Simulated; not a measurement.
**TiO2: lattice vibrations and screening**

Aim: for TiO2, relax the cell, relax to small forces and stress, get the zone-centre modes and read the electric field gradients at the nuclei.

Program: an electronic-structure code. Level of theory: DFT PBE, scalar-relativistic, plane waves, PAW. These are calculated values, not measurements.

## 1. Starting point

The structure is orthorhombic, space group Pbcn (No. 60). The conventional cell has a = 4.545 Å, b = 5.520 Å, c = 4.909 Å, α = 90.00°, β = 90.00°, γ = 90.00°. Around Ti (site symmetry 2) lie 6 O at 1.88 to 2.09 Å. O (site symmetry 1) has 3 Ti at 1.88 to 2.09 Å as nearest neighbours.

As a file:

```
Ti O
1.0
     4.54535    0.00000    0.00000
     0.00000    5.51962    0.00000
     0.00000    0.00000    4.90920
Ti O
4 8
Direct
  0.50000 0.67299 0.75000
  0.00000 0.82701 0.25000
  0.50000 0.32701 0.25000
  0.00000 0.17299 0.75000
  0.72855 0.61828 0.08135
  0.22855 0.88172 0.91865
  0.77145 0.88172 0.58135
  0.27145 0.61828 0.41865
  0.72855 0.38172 0.58135
  0.22855 0.11828 0.41865
  0.77145 0.11828 0.08135
  0.27145 0.38172 0.91865
```

Source of the structure: the Materials Project (structure only).

## 2. Probe: one point at the start

Input file input.yaml:

```yaml
crystal:
  lattice:
    - [4.54534955, 0.0, 0.0]
    - [0.0, 5.51961944, 0.0]
    - [0.0, 0.0, 4.90919686]
  atoms:
    - { symbol: Ti, position: [0.5, 0.67299093, 0.75] }
    - { symbol: Ti, position: [0.0, 0.82700907, 0.25] }
    - { symbol: Ti, position: [0.5, 0.32700907, 0.25] }
    - { symbol: Ti, position: [0.0, 0.17299093, 0.75] }
    - { symbol: O, position: [0.72854938, 0.61827536, 0.08135092] }
    - { symbol: O, position: [0.22854938, 0.88172464, 0.91864908] }
    - { symbol: O, position: [0.77145062, 0.88172464, 0.58135092] }
    - { symbol: O, position: [0.27145062, 0.61827536, 0.41864908] }
    - { symbol: O, position: [0.72854938, 0.38172464, 0.58135092] }
    - { symbol: O, position: [0.22854938, 0.11827536, 0.41864908] }
    - { symbol: O, position: [0.77145062, 0.11827536, 0.08135092] }
    - { symbol: O, position: [0.27145062, 0.38172464, 0.91864908] }
basis:
  ecutwfc: 420
kpoints:
  mp_grid: { grid: [4, 4, 4] }
hamiltonian:
  xc: pbe
scf:
  occupations: { method: gaussian, width: 0.1 }
output:
  forces: true
  stress: true
  eigenvalues: true
```

Launch:

```console
> dft run input.yaml --threads 4 --pin off --max-ram 10240MiB --backend cpu --events-out ev --progress --plain --runs-dir out
```

The log of the run, cut to the lines that bear on the results:

```text
[...]
SCF converged after 6 iterations
Free energy (F): -14554.635744 eV
[...]
E sigma→0 (E₀):  -14554.635744 eV
Fermi energy:    10.299108 eV
[...]
--- Forces (eV/Å), atoms counted from 1 ---
  atom   1  Ti    -0.00000000     0.11576833     0.00000000
  atom   2  Ti     0.00000000    -0.11576833     0.00000000
  atom   3  Ti     0.00000000    -0.11576833     0.00000000
  atom   4  Ti    -0.00000000     0.11576833     0.00000000
  atom   5  O      0.05309596     0.03795666     0.00362289
  atom   6  O      0.05309596    -0.03795666    -0.00362289
  atom   7  O     -0.05309596    -0.03795666     0.00362289
  atom   8  O     -0.05309596     0.03795666    -0.00362289
[...]
--- Stress (GPa, compression-positive) ---
        4.098713       0.000000       0.000000
        0.000000       4.158028       0.000000
        0.000000       0.000000       3.981560
  P = ⅓ Tr σ = 4.0794 GPa (40.794 kbar)
--- Band table (eV; the first three rows and the last of 27) ---
[...]
```

Run time: 3.5 s. Hardware: 4 threads of Arm Neoverse V1, shared host; peak memory 0.56 GiB.

Read-out: pressure 4.1 GPa, largest force 0.12 eV/Å, gap on this mesh 2.62 eV. By this gap the next run takes a mesh of 6×4×6 and a smearing of 0.02 eV.

## 3. The relaxation

Edit input.yaml of step 2 so:

```diff
@@ -21,3 +21,3 @@
 kpoints:
-  mp_grid: { grid: [4, 4, 4] }
+  mp_grid: { grid: [6, 4, 6] }
 hamiltonian:
@@ -25,3 +25,3 @@
 scf:
-  occupations: { method: gaussian, width: 0.1 }
+  occupations: { method: gaussian, width: 0.02 }
 output:
@@ -30 +30,6 @@
   eigenvalues: true
+relax:
+  adjacent_minimum: "off"
+  f_tol: 0.005
+  max_steps: 80
+  cell: { stress_tol: 0.05 }
```

Launch:

```console
> dft run input.yaml --threads 4 --pin off --max-ram 10240MiB --backend cpu --events-out ev --progress --plain --runs-dir out
```

The log of the run:

```text
Warning: RAYON_NUM_THREADS=4 ignored (pool sized by the plan → 4); use --threads N
Engine: dft, aarch64-unknown-linux-gnu
Pseudopotentials: kind: paw
Pseudopotential: Ti, paw, valence charge 12, recommended cutoff 420 eV (normal), Ti.paw
Pseudopotential: O, paw, valence charge 6, recommended cutoff 420 eV (normal), O.paw
Functional definition: PBE
  parameter kappa = 0.804
  parameter beta = 0.06672455060314922
  exchange = pbe_x(kappa = kappa, mu = beta*pi^2/3)
  correlation = pbe_c(beta = beta)
Crystal: 12 atoms, lattice volume = 123.165 Å³
Basis set: ecut = 420 eV, 2417 PW (Γ), exchange–correlation on 64×80×72 points (8 copies of the dense FFT grid, shifted against one another)
Bands: 60, of which v1, the nominal top of the filled ones, is band 48 counted from 1 (47 counted from 0)
Symmetry: 8 space group operations
Space group: Pbcn (ITA 60), of the structure as read, at distance tolerance 5.0e-5 Å
k-points: 48 of 144
Non-local potential: Ti, projectors of the file, l = 0: 3, l = 1: 2, l = 2: 3, l = 3: 1
Non-local potential: O, projectors of the file, l = 0: 2, l = 1: 2, l = 2: 1
PAW form: soft (Blöchl's): semilocal exchange-correlation on the pseudo side does not see the compensation charge
PAW one-centre angular grid: Ti, 590 points (default); XC on 64 Gauss nodes
PAW one-centre angular grid: O, 110 points (default); XC on 64 Gauss nodes
Initial density: superposition of atomic densities (neutral atoms: chi_scale 0, normalization atom), corrected by the library's trained network
Initial wavefunctions: pseudopotential atomic-orbital guess
Functional: x = pbe(κ = 0.804, μ = 0.2195149727645171), c = pbe(β = 0.06672455060314922)
SCF iter   1: F=—  HF=-14554.634240 eV  |F-HF|=—  |Δ(HF+E_count)|=         —  Δρ=3.88e-3  dr2=6.22e-3  ethr=1.77e-3  ⟨swp⟩=5.0  Hψ=10852  notcnv=0  defer=2
preconditioner: auto → Resta (q_TF=auto, 2.617 Å⁻¹)  ε∞=8.9  [insulator: Δε(μ)=2.601 eV  Ē_g=9.511 eV  σ=0.020 eV  W_gap=1.00  n_scr=34 (ndim 8)  ℏωp=26.8 eV  f_vac=0.016  D(μ)=0.00/eV (n_scr^D=0)  ε∞_Penn≈8.9]
SCF iter   2: F=—  HF=-14554.635464 eV  |F-HF|=—  |Δ(HF+E_count)|=   1.22e-3  Δρ=2.09e-3  dr2=1.97e-3  ethr=6.48e-6  ⟨swp⟩=2.5  Hψ=4946  notcnv=0  defer=291
SCF iter   3: F=—  HF=-14554.636098 eV  |F-HF|=—  |Δ(HF+E_count)|=   6.33e-4  Δρ=1.10e-3  dr2=6.90e-4  ethr=2.05e-6  ⟨swp⟩=2.0  Hψ=4026  notcnv=0  defer=291
SCF iter   4: F=—  HF=-14554.636314 eV  |F-HF|=—  |Δ(HF+E_count)|=   2.16e-4  Δρ=1.46e-4  dr2=1.26e-5  ethr=7.19e-7  ⟨swp⟩=2.0  Hψ=3715  notcnv=0  defer=291
SCF iter   5: F=—  HF=-14554.636107 eV  |F-HF|=—  |Δ(HF+E_count)|=   2.07e-4  Δρ=3.79e-5  dr2=1.12e-6  ethr=1.31e-8  ⟨swp⟩=2.0  Hψ=4579  notcnv=0  defer=291
SCF iter   6: F=-14554.636108 eV  HF=-14554.636108 eV  |F-HF|=5.65e-8  |Δ(HF+E_count)|=   7.08e-7  Δρ=8.79e-6  dr2=8.40e-8  ethr=1.04e-10  ⟨swp⟩=6.7  Hψ=12275  notcnv=0
SCF 1 converged in 6 iterations: F = -14554.636108 eV  dr2 = 8.40e-8
relax step   1: F+E_penalty+E_count = -14554.63610774 eV  Δ(F+E_penalty+E_count) = +0.000e0 eV  max|allowed force component| = 1.157e-1 eV/Å  Δτ_max = 0.0000 Å  P = +4.079 GPa  Ω = 123.165 Å³  (6 SCF iters, dr2 threshold 1.00e-7 eV, accepted)
Crystal: 12 atoms, lattice volume = 124.833 Å³
Basis set: ecut = 420 eV, 2449 PW (Γ), exchange–correlation on 64×80×72 points (8 copies of the dense FFT grid, shifted against one another)
Initial density: handed on by an earlier stage of this run
Initial wavefunctions: those handed on with the density
iter 1 solved again at ethr=8.45e-6 eV; its pass at ethr=3.10e-3 eV (dr2=8.11e-3 eV) is discarded
SCF iter   1: F=—  HF=-14554.657613 eV  |F-HF|=—  |Δ(HF+E_count)|=         —  Δρ=2.80e-3  dr2=8.41e-3  ethr=8.45e-6  ⟨swp⟩=1.6  Hψ=13159  notcnv=0
preconditioner: auto → Resta (q_TF=auto, 2.611 Å⁻¹)  ε∞=8.9  [insulator: Δε(μ)=2.563 eV  Ē_g=9.431 eV  σ=0.020 eV  W_gap=1.00  n_scr=34 (ndim 8)  ℏωp=26.6 eV  f_vac=0.020  D(μ)=0.00/eV (n_scr^D=0)  ε∞_Penn≈8.9]
SCF iter   2: F=—  HF=-14554.656282 eV  |F-HF|=—  |Δ(HF+E_count)|=   1.33e-3  Δρ=1.44e-3  dr2=2.69e-3  ethr=8.45e-6  ⟨swp⟩=2.0  Hψ=4992  notcnv=0
SCF iter   3: F=—  HF=-14554.655920 eV  |F-HF|=—  |Δ(HF+E_count)|=   3.63e-4  Δρ=5.64e-4  dr2=4.60e-4  ethr=2.80e-6  ⟨swp⟩=2.0  Hψ=4582  notcnv=0
SCF iter   4: F=—  HF=-14554.655620 eV  |F-HF|=—  |Δ(HF+E_count)|=   3.00e-4  Δρ=1.67e-4  dr2=5.12e-5  ethr=4.79e-7  ⟨swp⟩=2.6  Hψ=4399  notcnv=0
SCF iter   5: F=—  HF=-14554.655634 eV  |F-HF|=—  |Δ(HF+E_count)|=   1.42e-5  Δρ=3.98e-5  dr2=2.08e-6  ethr=5.33e-8  ⟨swp⟩=2.0  Hψ=4063  notcnv=0
SCF iter   6: F=-14554.655637 eV  HF=-14554.655637 eV  |F-HF|=7.67e-8  |Δ(HF+E_count)|=   2.68e-6  Δρ=9.64e-6  dr2=1.44e-7  ethr=1.25e-9  ⟨swp⟩=5.1  Hψ=11076  notcnv=0
SCF 2 converged in 6 iterations: F = -14554.655637 eV  dr2 = 1.44e-7
relax step   2: F+E_penalty+E_count = -14554.65563687 eV  Δ(F+E_penalty+E_count) = -1.953e-2 eV  max|allowed force component| = 1.265e-1 eV/Å  Δτ_max = 0.0059 Å  P = +0.954 GPa  Ω = 124.833 Å³  energy of the carried Pulay correction = -7.777e-3 eV  (6 SCF iters, dr2 threshold 1.20e-6 eV, accepted)
Crystal: 12 atoms, lattice volume = 125.446 Å³
Basis set: ecut = 420 eV, 2453 PW (Γ), exchange–correlation on 64×80×72 points (8 copies of the dense FFT grid, shifted against one another)
iter 1 solved again at ethr=1.68e-6 eV; its pass at ethr=3.10e-3 eV (dr2=1.61e-3 eV) is discarded
SCF iter   1: F=—  HF=-14554.657294 eV  |F-HF|=—  |Δ(HF+E_count)|=         —  Δρ=1.17e-3  dr2=1.56e-3  ethr=1.68e-6  ⟨swp⟩=2.1  Hψ=13256  notcnv=0
preconditioner: auto → Resta (q_TF=auto, 2.609 Å⁻¹)  ε∞=8.9  [insulator: Δε(μ)=2.564 eV  Ē_g=9.414 eV  σ=0.020 eV  W_gap=1.00  n_scr=34 (ndim 8)  ℏωp=26.5 eV  f_vac=0.019  D(μ)=0.00/eV (n_scr^D=0)  ε∞_Penn≈8.9]
SCF iter   2: F=—  HF=-14554.657046 eV  |F-HF|=—  |Δ(HF+E_count)|=   2.48e-4  Δρ=6.42e-4  dr2=5.23e-4  ethr=1.63e-6  ⟨swp⟩=2.0  Hψ=4416  notcnv=0
SCF iter   3: F=—  HF=-14554.656688 eV  |F-HF|=—  |Δ(HF+E_count)|=   3.59e-4  Δρ=2.76e-4  dr2=1.13e-4  ethr=5.45e-7  ⟨swp⟩=2.0  Hψ=3602  notcnv=0
SCF iter   4: F=—  HF=-14554.656664 eV  |F-HF|=—  |Δ(HF+E_count)|=   2.43e-5  Δρ=6.69e-5  dr2=9.24e-6  ethr=1.18e-7  ⟨swp⟩=2.0  Hψ=4030  notcnv=0
SCF iter   5: F=-14554.656664 eV  HF=-14554.656664 eV  |F-HF|=3.94e-7  |Δ(HF+E_count)|=   9.71e-9  Δρ=1.83e-5  dr2=5.39e-7  ethr=1.25e-9  ⟨swp⟩=3.1  Hψ=9911  notcnv=0
SCF 3 converged in 5 iterations: F = -14554.656664 eV  dr2 = 5.39e-7
relax step   3: F+E_penalty+E_count = -14554.65666410 eV  Δ(F+E_penalty+E_count) = -1.027e-3 eV  max|allowed force component| = 1.116e-1 eV/Å  Δτ_max = 0.0031 Å  P = -0.123 GPa  Ω = 125.446 Å³  energy of the carried Pulay correction = -1.061e-2 eV  (5 SCF iters, dr2 threshold 1.20e-6 eV, accepted)
[... 11 lines left out ...]
relax step   4: F+E_penalty+E_count = -14554.65604598 eV  Δ(F+E_penalty+E_count) = +6.181e-4 eV  max|allowed force component| = 1.091e-1 eV/Å  Δτ_max = 0.0327 Å  P = +0.766 GPa  Ω = 125.461 Å³  energy of the carried Pulay correction = -1.068e-2 eV  (6 SCF iters, dr2 threshold 7.78e-7 eV, rejected (line search))
[... 13 lines left out ...]
relax step   5: F+E_penalty+E_count = -14554.66123068 eV  Δ(F+E_penalty+E_count) = -4.567e-3 eV  max|allowed force component| = 2.206e-2 eV/Å  Δτ_max = 0.0159 Å  P = -0.031 GPa  Ω = 125.545 Å³  energy of the carried Pulay correction = -1.107e-2 eV  (9 SCF iters, accepted)
[... 10 lines left out ...]
relax step   6: F+E_penalty+E_count = -14554.66144311 eV  Δ(F+E_penalty+E_count) = -2.124e-4 eV  max|allowed force component| = 3.733e-3 eV/Å  Δτ_max = 0.0050 Å  P = -0.005 GPa  Ω = 125.547 Å³  energy of the carried Pulay correction = -1.107e-2 eV  (6 SCF iters, dr2 threshold 3.04e-8 eV, accepted)
[... 10 lines left out ...]
relax step   7: F+E_penalty+E_count = -14554.67376119 eV  Δ(F+E_penalty+E_count) = -1.232e-2 eV  max|allowed force component| = 3.496e-3 eV/Å  Δτ_max = 0.0000 Å  P = +0.171 GPa  Ω = 125.547 Å³  stress off target by 2.02e-1 GPa  SCF on the basis re-selected at this cell (its energy is not comparable with the rows above)  (6 SCF iters)
[... 10 lines left out ...]
relax step   8: F+E_penalty+E_count = -14554.67333871 eV  Δ(F+E_penalty+E_count) = +4.225e-4 eV  max|allowed force component| = 3.772e-4 eV/Å  Δτ_max = 0.0006 Å  P = +0.005 GPa  Ω = 125.655 Å³  energy of the carried Pulay correction = -4.986e-4 eV  (5 SCF iters, dr2 threshold 1.02e-7 eV, accepted)
iter 1 solved again at ethr=1.68e-8 eV; its pass at ethr=3.10e-3 eV (dr2=1.62e-5 eV) is discarded
SCF iter   1: F=—  HF=-14554.673984 eV  |F-HF|=—  |Δ(HF+E_count)|=         —  Δρ=3.38e-5  dr2=5.16e-8  ethr=1.68e-8  ⟨swp⟩=3.9  Hψ=19119  notcnv=0
preconditioner: auto → Resta (q_TF=auto, 2.609 Å⁻¹)  ε∞=8.9  [insulator: Δε(μ)=2.621 eV  Ē_g=9.447 eV  σ=0.020 eV  W_gap=1.00  n_scr=34 (ndim 8)  ℏωp=26.5 eV  f_vac=0.017  D(μ)=0.00/eV (n_scr^D=0)  ε∞_Penn≈8.9]
SCF iter   2: F=—  HF=-14554.673767 eV  |F-HF|=—  |Δ(HF+E_count)|=   2.17e-4  Δρ=1.72e-5  dr2=2.06e-8  ethr=5.37e-11  ⟨swp⟩=2.0  Hψ=5185  notcnv=0
SCF iter   3: F=—  HF=-14554.673770 eV  |F-HF|=—  |Δ(HF+E_count)|=   3.70e-6  Δρ=5.07e-6  dr2=1.32e-8  ethr=2.14e-11  ⟨swp⟩=2.0  Hψ=4023  notcnv=0
SCF iter   4: F=—  HF=-14554.673771 eV  |F-HF|=—  |Δ(HF+E_count)|=   2.13e-7  Δρ=8.45e-7  dr2=1.03e-9  ethr=1.38e-11  ⟨swp⟩=2.0  Hψ=3707  notcnv=0
SCF iter   5: F=—  HF=-14554.673771 eV  |F-HF|=—  |Δ(HF+E_count)|=   1.66e-9  Δρ=4.61e-7  dr2=1.63e-10  ethr=1.07e-12  ⟨swp⟩=2.0  Hψ=4015  notcnv=0
SCF iter   6: F=-14554.673771 eV  HF=-14554.673771 eV  |F-HF|=1.82e-12  |Δ(HF+E_count)|=   2.07e-9  Δρ=9.23e-8  dr2=2.90e-12  ethr=1.00e-12  ⟨swp⟩=4.0  Hψ=8942  notcnv=0
SCF 9 converged in 6 iterations: F = -14554.673771 eV  dr2 = 2.90e-12
relax step   9: F+E_penalty+E_count = -14554.67377055 eV  Δ(F+E_penalty+E_count) = -4.318e-4 eV  max|allowed force component| = 3.806e-4 eV/Å  Δτ_max = 0.0000 Å  P = +0.008 GPa  Ω = 125.655 Å³  stress off target by 2.09e-2 GPa  SCF on the basis re-selected at this cell (its energy is not comparable with the rows above)  (6 SCF iters)
basis re-selected at this cell: Δ(F+E_penalty+E_count) = -4.318e-4 eV, ΔP = +0.003 GPa vs the last step (what re-selecting the basis moved, of the pressure what is left beyond the Pulay correction that the steps carried, after the strain that the cell walked since its last selection, with what the two solves' SCF thresholds leave and, on support functions, any second-order correction that the steps lacked; it is no measure of the basis error at this ecutwfc). This SCF's stress stands 2.09e-2 GPa from its target on what of the cell is left free (relax.cell.stress_tol is 5.00e-2 GPa) and its largest allowed force component is 3.81e-4 eV/Å (relax.f_tol is 5.00e-3 eV/Å): within both
SCF converged after 6 iterations
Free energy (F): -14554.673771 eV
Harris-Foulkes:  -14554.673771 eV  (|F-HF|=1.82e-12)
Internal energy: -14554.673771 eV  (E = F + TS)
E sigma→0 (E₀):  -14554.673771 eV
Fermi energy:    9.976279 eV
--- Per-component energies (eV) ---
  E_band       = -781.225806
  E_kinetic    = 2489.080962
  E_local      = -6054.424588  (includes V_loc(G=0)·N_el)
  E_nonlocal   = 393.843581
  E_hartree    = 2293.984739
  E_xc         = -984.212069
  E_vxc        = -1246.359777  (∫ρ·V_xc dr)
  E_paw        = -5443.743764  (= ΣΔE_a)
  E_vpaw       = -951.355391  (= ΣTr[D̂ρ^β])
  E_aug_tail   = 0.019878  (compensation charges beyond the density's cutoff)
  E_ewald      = -7249.222509
  E_smearing   = -0.000000  (= −TS)
  E_closure    = 0.000000  (closes the sum)
  Σ components = -14554.673771   (vs F -14554.673771, Δ=0.00e0)
--- Forces (eV/Å), atoms counted from 1 ---
  atom   1  Ti    -0.00000000    -0.00026763    -0.00000000
  atom   2  Ti     0.00000000     0.00026763     0.00000000
  atom   3  Ti     0.00000000     0.00026763     0.00000000
  atom   4  Ti    -0.00000000    -0.00026763    -0.00000000
  atom   5  O     -0.00014319     0.00005390    -0.00038063
  atom   6  O     -0.00014319    -0.00005390     0.00038063
  atom   7  O      0.00014319    -0.00005390    -0.00038063
  atom   8  O      0.00014319     0.00005390     0.00038063
  atom   9  O     -0.00014319    -0.00005390    -0.00038063
  atom  10  O     -0.00014319     0.00005390     0.00038063
  atom  11  O      0.00014319     0.00005390    -0.00038063
  atom  12  O      0.00014319    -0.00005390     0.00038063
  max |Σ_I F_I| component: 4.88e-19 eV/Å
--- Stress (GPa, compression-positive) ---
        0.003050      -0.000000       0.000000
       -0.000000       0.020940       0.000000
        0.000000       0.000000      -0.000958
  P = ⅓ Tr σ = 0.0077 GPa (0.077 kbar)
--- Band table (eV; the first three rows and the last of 48) ---
  k-point 0: bands = ["-47.7249", "-47.7044", "-47.6999", "-47.6936", "-24.1489", "-24.0813", "-24.0489", "-23.9917", "-23.9909", "-23.9888", "-23.9683", "-23.9414", "-23.9047", "-23.8838", "-23.8736", "-23.8639", "-9.0357", "-7.8495", "-7.7430", "-7.5542", "-7.5005", "-7.4499", "-7.3082", "-7.2131", "3.7707", "3.9103", "4.3821", "4.3969", "4.7929", "4.8970", "5.0241", "5.3394", "5.6277", "5.6871", "6.2071", "6.2898", "6.3574", "6.4750", "6.5269", "6.9675", "7.1289", "7.1326", "7.7970", "8.0666", "8.1725", "8.2441", "8.6585", "8.6656", "11.3338", "11.3441", "11.4673", "11.5024", "11.5891", "11.9627", "12.2349", "12.3776", "12.4542", "12.6669", "13.0714", "13.3233"]
  k-point 1: bands = ["-47.7228", "-47.7041", "-47.7002", "-47.6957", "-24.1330", "-24.0955", "-24.0421", "-24.0389", "-23.9697", "-23.9674", "-23.9473", "-23.9352", "-23.9080", "-23.8944", "-23.8888", "-23.8681", "-8.9416", "-7.8574", "-7.7623", "-7.6320", "-7.4264", "-7.4155", "-7.3861", "-7.2438", "3.8691", "4.1390", "4.3413", "4.3912", "4.4126", "4.9352", "5.1432", "5.2496", "5.5962", "5.7120", "6.1484", "6.3870", "6.3921", "6.6662", "6.6964", "6.7083", "7.0223", "7.5286", "7.6508", "7.8491", "7.9574", "8.3112", "8.5482", "8.6278", "11.4105", "11.4442", "11.4522", "11.5129", "11.7233", "11.8906", "12.3129", "12.3234", "12.5730", "12.7356", "13.0093", "13.3476"]
  k-point 2: bands = ["-47.7171", "-47.7033", "-47.7015", "-47.7010", "-24.1122", "-24.0895", "-24.0853", "-24.0146", "-23.9727", "-23.9402", "-23.9309", "-23.9249", "-23.9185", "-23.9146", "-23.9103", "-23.8791", "-8.6810", "-7.9875", "-7.7837", "-7.7163", "-7.4789", "-7.3572", "-7.3559", "-7.3258", "4.0010", "4.0076", "4.4396", "4.4673", "4.7458", "4.7723", "5.0521", "5.2242", "5.5083", "5.8537", "6.0874", "6.1969", "6.4725", "6.6578", "6.8333", "6.8615", "6.9363", "7.2446", "7.5448", "7.7661", "7.9504", "8.3727", "8.4195", "8.5047", "11.3474", "11.3925", "11.5838", "11.6362", "12.0403", "12.0474", "12.2691", "12.4353", "12.6695", "12.7979", "12.8857", "13.3019"]
  k-point 47: bands = ["-47.7056", "-47.7056", "-47.7056", "-47.7056", "-24.1051", "-24.1051", "-24.1051", "-24.1051", "-23.9303", "-23.9303", "-23.9303", "-23.9303", "-23.8895", "-23.8895", "-23.8895", "-23.8895", "-7.9853", "-7.9853", "-7.9853", "-7.9853", "-7.4523", "-7.4523", "-7.4523", "-7.4523", "4.3300", "4.3300", "4.3300", "4.3300", "4.8726", "4.8726", "4.8726", "4.8726", "5.9944", "5.9944", "5.9944", "5.9944", "6.9002", "6.9002", "6.9002", "6.9002", "7.4209", "7.4209", "7.4209", "7.4209", "7.8857", "7.8857", "7.8857", "7.8857", "11.6905", "11.6905", "11.6905", "11.6905", "12.1345", "12.1345", "12.1345", "12.1345", "12.5403", "12.5403", "12.5403", "12.5403"]
--- Relaxed structure (7 steps of the walk, 6 accepted, 2 SCFs on fresh bases) ---
  F+E_penalty+E_count = -14554.67377055 eV   max|allowed force component| = 3.806e-4 eV/Å   (the final SCF, on the basis selected at the relaxed cell)
  cell:  # Å, volume = 125.6545 Å³
    - [4.579213273454903, 0.0, 0.0]
    - [0.0, 5.5734721022338025, 0.0]
    - [0.0, 0.0, 4.923357395704919]
  atoms:
    - { symbol: Ti, position: [0.5, 0.6774333976794428, 0.7500000000000001] }
    - { symbol: Ti, position: [1.9877498979249783e-21, 0.8225666023205574, 0.25000000000000006] }
    - { symbol: Ti, position: [0.5, 0.3225666023205573, 0.25000000000000006] }
    - { symbol: Ti, position: [1.9877498979249783e-21, 0.17743339767944277, 0.7500000000000001] }
    - { symbol: O, position: [0.7288753672776724, 0.6195076508223302, 0.0809626414613413] }
    - { symbol: O, position: [0.22887536727767233, 0.8804923491776699, 0.919037358538659] }
    - { symbol: O, position: [0.7711246327223276, 0.8804923491776699, 0.5809626414613414] }
    - { symbol: O, position: [0.2711246327223276, 0.6195076508223302, 0.4190373585386588] }
    - { symbol: O, position: [0.7288753672776724, 0.38049234917767, 0.5809626414613414] }
    - { symbol: O, position: [0.22887536727767233, 0.11950765082233007, 0.4190373585386588] }
    - { symbol: O, position: [0.7711246327223276, 0.11950765082233007, 0.0809626414613413] }
    - { symbol: O, position: [0.2711246327223276, 0.38049234917767, 0.919037358538659] }
```

Run time: 56 s. Hardware: 4 threads of Arm Neoverse V1, shared host; peak memory 0.67 GiB.

Relaxation path:

| step | energy from step 1 (eV/cell) | largest force component (eV/Å) | pressure (GPa) | volume (Å³) |
| --- | --- | --- | --- | --- |
| 1 | 0.0000 | 0.1157 | 4.08 | 123.16 |
| 2 | -0.0195 | 0.1265 | 0.95 | 124.83 |
| 3 | -0.0206 | 0.1116 | -0.12 | 125.45 |
| 4 | -0.0199 | 0.1091 | 0.77 | 125.46 |
| 5 | -0.0251 | 0.0221 | -0.03 | 125.55 |
| 6 | -0.0253 | 0.0037 | 0.00 | 125.55 |
| 7 | -0.0377 | 0.0035 | 0.17 | 125.55 |
| 8 | -0.0372 | 0.0004 | 0.00 | 125.65 |
| 9 | -0.0377 | 0.0004 | 0.01 | 125.65 |

Step 1 is the start. Steps 7, 9 each repeat the geometry before them on a plane-wave basis chosen anew, so the energy can jump there without any move. Step 4 was tried and not accepted.

|  | before | after | change |
| --- | --- | --- | --- |
| a (Å) | 4.545 | 4.579 | +0.7 % |
| b (Å) | 5.520 | 5.573 | +1.0 % |
| c (Å) | 4.909 | 4.923 | +0.3 % |
| volume (Å³/atom) | 10.26 | 10.47 | +2.0 % |
| shortest distance (Å) | 1.880 | 1.875 | -0.3 % |
| space group (0.01 Å) | Pbcn | Pbcn | same |

Forces and stress were held to the start's 8 operations: a distortion of lower symmetry was not tested.

(Part 1 of 4 ends here.)
